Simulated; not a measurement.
# Mg: energies, forces and stress near the listed structure, part 2 of 2

A set of self-consistent runs on Mg under random distortions, further strains and shifts, other functionals, to map its energy surface near the listed cell.

DFT PBEsol, scalar-relativistic, plane waves, PAW. Earlier steps stand in the parts before.

## (6) Variant: n_extra_bands 2, ecutwfc left out

Contents of input.yaml:

```yaml
crystal:
  lattice:
    - [3.027453055, 0.000244024, 0.015251499]
    - [-1.5135151966, 2.6199329292, -0.0182187143]
    - [0.0152241878, -0.0122097987, 3.0230974298]
  atoms:
    - { symbol: Mg, position: [0.0, 0.0, 0.0] }
kpoints:
  mp_grid: { grid: [14, 14, 12] }
hamiltonian:
  xc: pbesol
scf:
  occupations: { method: gaussian, width: 0.1 }
  n_extra_bands: 2
output:
  forces: true
  eigenvalues: true
  stress: true
```

The run is started by

```sh
dft run input.yaml --threads 1 --pin off --max-ram 1331MiB --backend cpu --events-out ev --progress --plain --runs-dir out
```

The log of the run, shortened:

```text
Warning: RAYON_NUM_THREADS=1 ignored (pool sized by the plan → 1); use --threads N
scf.n_extra_bands = 2 over 5 filled bands (N_el = 10.0): the run solves 7 bands
[...]
Pseudopotentials: kind: paw
Pseudopotential: Mg, paw, valence charge 10, recommended cutoff 420 eV (normal), Mg.paw
Functional definition: PBEsol
[...]
Crystal: 1 atoms, lattice volume = 23.978 Å³
Basis set: ecut = 420 eV, 459 PW (Γ), exchange–correlation on 48×48×48 points (8 copies of the dense FFT grid, shifted against one another)
Bands: 7, of which v1, the nominal top of the filled ones, is band 5 counted from 1 (4 counted from 0)
Symmetry: 2 space group operations
Space group: P-1 (ITA 2), of the structure as read, at distance tolerance 2.9e-5 Å
k-points: 1180 of 2352
[...]
SCF iter   1: F=—  HF=-1911.811175 eV  |F-HF|=—  |Δ(HF+E_count)|=         —  Δρ=2.18e-3  dr2=7.42e-4  ethr=1.77e-3  ⟨swp⟩=5.2  Hψ=61724  notcnv=0
[...]
SCF iter   6: F=-1911.810604 eV  HF=-1911.810604 eV  |F-HF|=7.99e-10  |Δ(HF+E_count)|=   1.06e-8  Δρ=2.04e-6  dr2=3.11e-10  ethr=6.84e-11  ⟨swp⟩=2.1  Hψ=26511  notcnv=0
[...]
SCF converged after 6 iterations
Free energy (F): -1911.810604 eV
[...]
E sigma→0 (E₀):  -1911.809321 eV
Entropy (-TS):   -0.002566 eV (-2.566 meV/atom)
Fermi energy:    5.268611 eV
[...]
--- Forces (eV/Å), atoms counted from 1 ---
  atom   1  Mg     0.00000000     0.00000000     0.00000000
[...]
--- Stress (GPa, compression-positive) ---
        1.529848      -0.004050       0.259124
       -0.004050       1.568732      -0.207747
        0.259124      -0.207747       1.003599
  P = ⅓ Tr σ = 1.3674 GPa (13.674 kbar)
--- Band table (eV; the first three rows and the last of 1180) ---
  k-point 0: bands = ["-70.4956", "-37.4388", "-37.4080", "-37.4079", "-1.5140", "13.3028", "14.0844"]
[...]
```

It took 23 s on 1 thread of an x86-64 CPU, shared host; peak memory 0.52 GiB.

| run | ending | energy change | pressure (GPa) | gap (eV) | force (eV/Å) | cycles | time |
| --- | --- | --- | --- | --- | --- | --- | --- |
| step 5 | converged | 0 | 1.4 | 0.00 | 0.00 | 6 | 36 s |
| variant | converged | 0.0 meV/atom | 1.4 | 0.00 | 0.00 | 6 | 23 s |

Energy and cycle count are those of the reference, so the change (band count) left the result and the number of cycles as they were.

## (7) A random distortion, cell strained

Against the listed cell: strain xx, yy, zz, yz, xz, xy = -0.6, +3.1, +1.6, -1.0, -1.6, -0.7 %.

Contents of input.yaml:

```yaml
crystal:
  lattice:
    - [3.0308388878, -0.0217181346, -0.0476151799]
    - [-1.5342279002, 2.7342812688, -0.0030314432]
    - [-0.0475299145, -0.0309355497, 3.094437974]
  atoms:
    - { symbol: Mg, position: [0.0, 0.0, 0.0] }
basis:
  ecutwfc: 420
kpoints:
  mp_grid: { grid: [14, 14, 12] }
hamiltonian:
  xc: pbesol
scf:
  occupations: { method: gaussian, width: 0.1 }
output:
  forces: true
  stress: true
  eigenvalues: true
```

The run is started by

```sh
dft run input.yaml --threads 1 --pin off --max-ram 1331MiB --backend cpu --events-out ev --progress --plain --runs-dir out
```

The log of the run, shortened:

```text
Warning: RAYON_NUM_THREADS=1 ignored (pool sized by the plan → 1); use --threads N
[...]
[... 3 set-up lines as earlier in the session ...]
[...]
Crystal: 1 atoms, lattice volume = 25.532 Å³
Basis set: ecut = 420 eV, 507 PW (Γ), exchange–correlation on 48×48×48 points (8 copies of the dense FFT grid, shifted against one another)
Bands: 9, of which v1, the nominal top of the filled ones, is band 5 counted from 1 (4 counted from 0)
[... 2 set-up lines as earlier in the session ...]
k-points: 1180 of 2352
[...]
SCF iter   1: F=—  HF=-1911.813574 eV  |F-HF|=—  |Δ(HF+E_count)|=         —  Δρ=1.94e-3  dr2=5.88e-4  ethr=1.77e-3  ⟨swp⟩=5.7  Hψ=75121  notcnv=0
[...]
SCF iter   6: F=-1911.813144 eV  HF=-1911.813144 eV  |F-HF|=2.36e-11  |Δ(HF+E_count)|=   2.97e-9  Δρ=4.99e-7  dr2=2.90e-11  ethr=2.88e-11  ⟨swp⟩=1.5  Hψ=33263  notcnv=0
[...]
SCF converged after 6 iterations
Free energy (F): -1911.813144 eV
[...]
E sigma→0 (E₀):  -1911.811901 eV
Entropy (-TS):   -0.002486 eV (-2.486 meV/atom)
Fermi energy:    4.740396 eV
[...]
--- Forces (eV/Å), atoms counted from 1 ---
  atom   1  Mg     0.00000000     0.00000000     0.00000000
[...]
--- Stress (GPa, compression-positive) ---
        0.454068       0.291006      -0.413694
        0.291006      -1.222576      -0.351129
       -0.413694      -0.351129      -0.730250
  P = ⅓ Tr σ = -0.4996 GPa (-4.996 kbar)
--- Band table (eV; the first three rows and the last of 1180) ---
  k-point 0: bands = ["-71.0525", "-37.9983", "-37.9710", "-37.9676", "-1.7406", "12.5689", "13.1438", "16.6135", "17.5009"]
[...]
```

Wall time 26 s (1 thread of an x86-64 CPU, shared host); peak memory 0.56 GiB.

## (8) Changing settings: preconditioner none

Changes to input.yaml since step 7:

```diff
@@ -15,5 +15,6 @@
   occupations: { method: gaussian, width: 0.1 }
+  mixing: { preconditioner: none }
 output:
   forces: true
+  eigenvalues: true
   stress: true
-  eigenvalues: true
```

The run is started by

```sh
dft run input.yaml --threads 1 --pin off --max-ram 1331MiB --backend cpu --events-out ev --progress --plain --runs-dir out
```

The log of the run, shortened:

```text
Warning: RAYON_NUM_THREADS=1 ignored (pool sized by the plan → 1); use --threads N
[...]
[... 3 set-up lines as earlier in the session ...]
[...]
Crystal: 1 atoms, lattice volume = 25.532 Å³
Basis set: ecut = 420 eV, 507 PW (Γ), exchange–correlation on 48×48×48 points (8 copies of the dense FFT grid, shifted against one another)
Bands: 9, of which v1, the nominal top of the filled ones, is band 5 counted from 1 (4 counted from 0)
[... 2 set-up lines as earlier in the session ...]
k-points: 1180 of 2352
[...]
SCF iter   1: F=—  HF=-1911.813574 eV  |F-HF|=—  |Δ(HF+E_count)|=         —  Δρ=1.94e-3  dr2=5.88e-4  ethr=1.77e-3  ⟨swp⟩=5.7  Hψ=75121  notcnv=0
[...]
SCF iter   6: F=-1911.813144 eV  HF=-1911.813144 eV  |F-HF|=3.77e-10  |Δ(HF+E_count)|=   2.86e-8  Δρ=1.34e-6  dr2=2.85e-10  ethr=2.91e-10  ⟨swp⟩=2.8  Hψ=33998  notcnv=0
[...]
SCF converged after 6 iterations
Free energy (F): -1911.813144 eV
[...]
E sigma→0 (E₀):  -1911.811901 eV
Entropy (-TS):   -0.002486 eV (-2.486 meV/atom)
Fermi energy:    4.740397 eV
[...]
--- Forces (eV/Å), atoms counted from 1 ---
  atom   1  Mg     0.00000000     0.00000000     0.00000000
[...]
--- Stress (GPa, compression-positive) ---
        0.454073       0.291006      -0.413694
        0.291006      -1.222578      -0.351130
       -0.413694      -0.351130      -0.730214
  P = ⅓ Tr σ = -0.4996 GPa (-4.996 kbar)
--- Band table (eV; the first three rows and the last of 1180) ---
  k-point 0: bands = ["-71.0524", "-37.9982", "-37.9710", "-37.9676", "-1.7406", "12.5689", "13.1438", "16.6135", "17.5009"]
[...]
```

Run time: 26 s. Hardware: 1 thread of an x86-64 CPU, shared host; peak memory 0.55 GiB.

| run | ending | energy change | pressure (GPa) | gap (eV) | force (eV/Å) | cycles | time |
| --- | --- | --- | --- | --- | --- | --- | --- |
| step 7 | converged | 0 | -0.5 | 0.00 | 0.00 | 6 | 26 s |
| variant | converged | 0.0 meV/atom | -0.5 | 0.00 | 0.00 | 6 | 26 s |

Energy and cycle count are those of the reference, so the change (mixing) left the result and the number of cycles as they were.

## (9) A change within the space group

What differs from the listed cell: strain xx, yy, zz, yz, xz, xy = -3.2, -3.2, -4.7, +0.0, +0.0, +0.0 %.

Contents of input.yaml:

```yaml
crystal:
  lattice:
    - [2.9523241709, 0.0, 0.0]
    - [-1.4761620855, 2.5567877322, 0.0]
    - [0.0, 0.0, 2.9013648237]
  atoms:
    - { symbol: Mg, position: [0.0, 0.0, 0.0] }
basis:
  ecutwfc: 420
kpoints:
  mp_grid: { grid: [15, 15, 14] }
hamiltonian:
  xc: pbesol
scf:
  occupations: { method: gaussian, width: 0.1 }
output:
  forces: true
  stress: true
  eigenvalues: true
```

The run is started by

```sh
dft run input.yaml --threads 1 --pin off --max-ram 1331MiB --backend cpu --events-out ev --progress --plain --runs-dir out
```

The log of the run, shortened:

```text
Warning: RAYON_NUM_THREADS=1 ignored (pool sized by the plan → 1); use --threads N
[...]
[... 3 set-up lines as earlier in the session ...]
[...]
Crystal: 1 atoms, lattice volume = 21.901 Å³
Basis set: ecut = 420 eV, 405 PW (Γ), exchange–correlation on 40×40×40 points (8 copies of the dense FFT grid, shifted against one another)
Bands: 9, of which v1, the nominal top of the filled ones, is band 5 counted from 1 (4 counted from 0)
[... 1 set-up line as earlier in the session ...]
Space group: P6/mmm (ITA 191), of the structure as read, at distance tolerance 2.8e-5 Å
k-points: 216 of 3150
[...]
SCF iter   1: F=—  HF=-1911.774464 eV  |F-HF|=—  |Δ(HF+E_count)|=         —  Δρ=2.77e-3  dr2=1.34e-3  ethr=1.77e-3  ⟨swp⟩=5.5  Hψ=13776  notcnv=0
[...]
SCF iter   6: F=-1911.773780 eV  HF=-1911.773780 eV  |F-HF|=6.82e-13  |Δ(HF+E_count)|=   1.49e-9  Δρ=3.11e-7  dr2=7.41e-12  ethr=1.82e-11  ⟨swp⟩=1.5  Hψ=6151  notcnv=0
[...]
SCF converged after 6 iterations
Free energy (F): -1911.773780 eV
[...]
E sigma→0 (E₀):  -1911.772922 eV
Entropy (-TS):   -0.001716 eV (-1.716 meV/atom)
Fermi energy:    6.005173 eV
[...]
--- Forces (eV/Å), atoms counted from 1 ---
  atom   1  Mg     0.00000000    -0.00000000     0.00000000
[...]
--- Stress (GPa, compression-positive) ---
        5.146565       0.000000      -0.000000
        0.000000       5.146565      -0.000000
       -0.000000      -0.000000       4.382843
  P = ⅓ Tr σ = 4.8920 GPa (48.920 kbar)
--- Band table (eV; the first three rows and the last of 216) ---
  k-point 0: bands = ["-69.6560", "-36.5906", "-36.5615", "-36.5615", "-1.1521", "14.5762", "15.8204", "19.1029", "19.1029"]
[...]
```

It took 4.4 s on 1 thread of an x86-64 CPU, shared host; peak memory 0.32 GiB.

## (10) Changed: mp_grid.grid [12, 12, 11], mixing.algorithm msr1, mixing.beta 0.2

Changes to input.yaml since step 9:

```diff
@@ -10,3 +10,3 @@
 kpoints:
-  mp_grid: { grid: [15, 15, 14] }
+  mp_grid: { grid: [12, 12, 11] }
 hamiltonian:
@@ -15,5 +15,6 @@
   occupations: { method: gaussian, width: 0.1 }
+  mixing: { algorithm: msr1, beta: 0.2 }
 output:
   forces: true
+  eigenvalues: true
   stress: true
-  eigenvalues: true
```

The run is started by

```sh
dft run input.yaml --threads 1 --pin off --max-ram 1331MiB --backend cpu --events-out ev --progress --plain --runs-dir out
```

The log of the run, shortened:

```text
Warning: RAYON_NUM_THREADS=1 ignored (pool sized by the plan → 1); use --threads N
[...]
[... 3 set-up lines as earlier in the session ...]
[...]
Crystal: 1 atoms, lattice volume = 21.901 Å³
Basis set: ecut = 420 eV, 405 PW (Γ), exchange–correlation on 40×40×40 points (8 copies of the dense FFT grid, shifted against one another)
Bands: 9, of which v1, the nominal top of the filled ones, is band 5 counted from 1 (4 counted from 0)
[... 2 set-up lines as earlier in the session ...]
k-points: 114 of 1584
[...]
SCF iter   1: F=—  HF=-1911.775512 eV  |F-HF|=—  |Δ(HF+E_count)|=         —  Δρ=2.70e-3  dr2=1.22e-3  ethr=1.77e-3  ⟨swp⟩=5.4  Hψ=7281  notcnv=0
[...]
SCF iter   6: F=-1911.774843 eV  HF=-1911.774843 eV  |F-HF|=2.71e-8  |Δ(HF+E_count)|=   4.27e-7  Δρ=1.17e-5  dr2=1.28e-8  ethr=1.00e-9  ⟨swp⟩=5.2  Hψ=4900  notcnv=0
[...]
SCF converged after 6 iterations
Free energy (F): -1911.774843 eV
[...]
E sigma→0 (E₀):  -1911.773796 eV
Entropy (-TS):   -0.002095 eV (-2.095 meV/atom)
Fermi energy:    5.942133 eV
[...]
--- Forces (eV/Å), atoms counted from 1 ---
  atom   1  Mg     0.00000000    -0.00000000     0.00000000
[...]
--- Stress (GPa, compression-positive) ---
        5.372545       0.000000      -0.000000
        0.000000       5.372545      -0.000000
       -0.000000      -0.000000       3.818265
  P = ⅓ Tr σ = 4.8545 GPa (48.545 kbar)
--- Band table (eV; the first three rows and the last of 114) ---
  k-point 0: bands = ["-69.6569", "-36.5924", "-36.5618", "-36.5618", "-1.1519", "14.5763", "15.8204", "19.1034", "19.1034"]
[...]
```

Run time: 2.5 s. Hardware: 1 thread of an x86-64 CPU, shared host; peak memory 0.28 GiB.

| run | ending | energy change | pressure (GPa) | gap (eV) | force (eV/Å) | cycles | time |
| --- | --- | --- | --- | --- | --- | --- | --- |
| step 9 | converged | 0 | 4.9 | 0.00 | 0.00 | 6 | 4.4 s |
| variant | converged | -1.1 meV/atom | 4.9 | 0.00 | 0.00 | 6 | 2.5 s |

Changing the k-point mesh and mixing moves the energy by -1.1 meV/atom. The energy is not variational in the mesh, so the sign tells nothing. Of the settings changed, the mesh is the one that moves energies this far. Cost: 2.5 s against 4.4 s.

## (11) Results

The summary covers parts 1 to 2.

```
step                                             case  energy (meV/atom)  pressure (GPa)  largest force (eV/Å)  gap on the mesh (eV)
   2  another functional, on a distorted cell: r2SCAN                n/a            -1.1                  0.00                  0.00
   4             a distortion that keeps the symmetry               +0.0            -0.3                  0.00                  0.00
   5           random moves and strain, cell strained              +2.4*             1.4                  0.00                  0.00
   7               a random distortion, cell strained              -0.2*            -0.5                  0.00                  0.00
   9                  a change within the space group             +38.8*             4.9                  0.00                  0.00
```

Energies are counted from step 4, with the smearing taken to zero; a star marks another k mesh, which can shift energies by itself, so starred rows don't rank against the others. Other atoms or functionals have another zero of energy (n/a). A gap of 0.00 means none on the mesh at this level.

**Reading.** With one atom in the cell, moving it shifts the whole crystal, so no force arises from that. The distorted cells of the listed formula and level show no gap on the mesh.
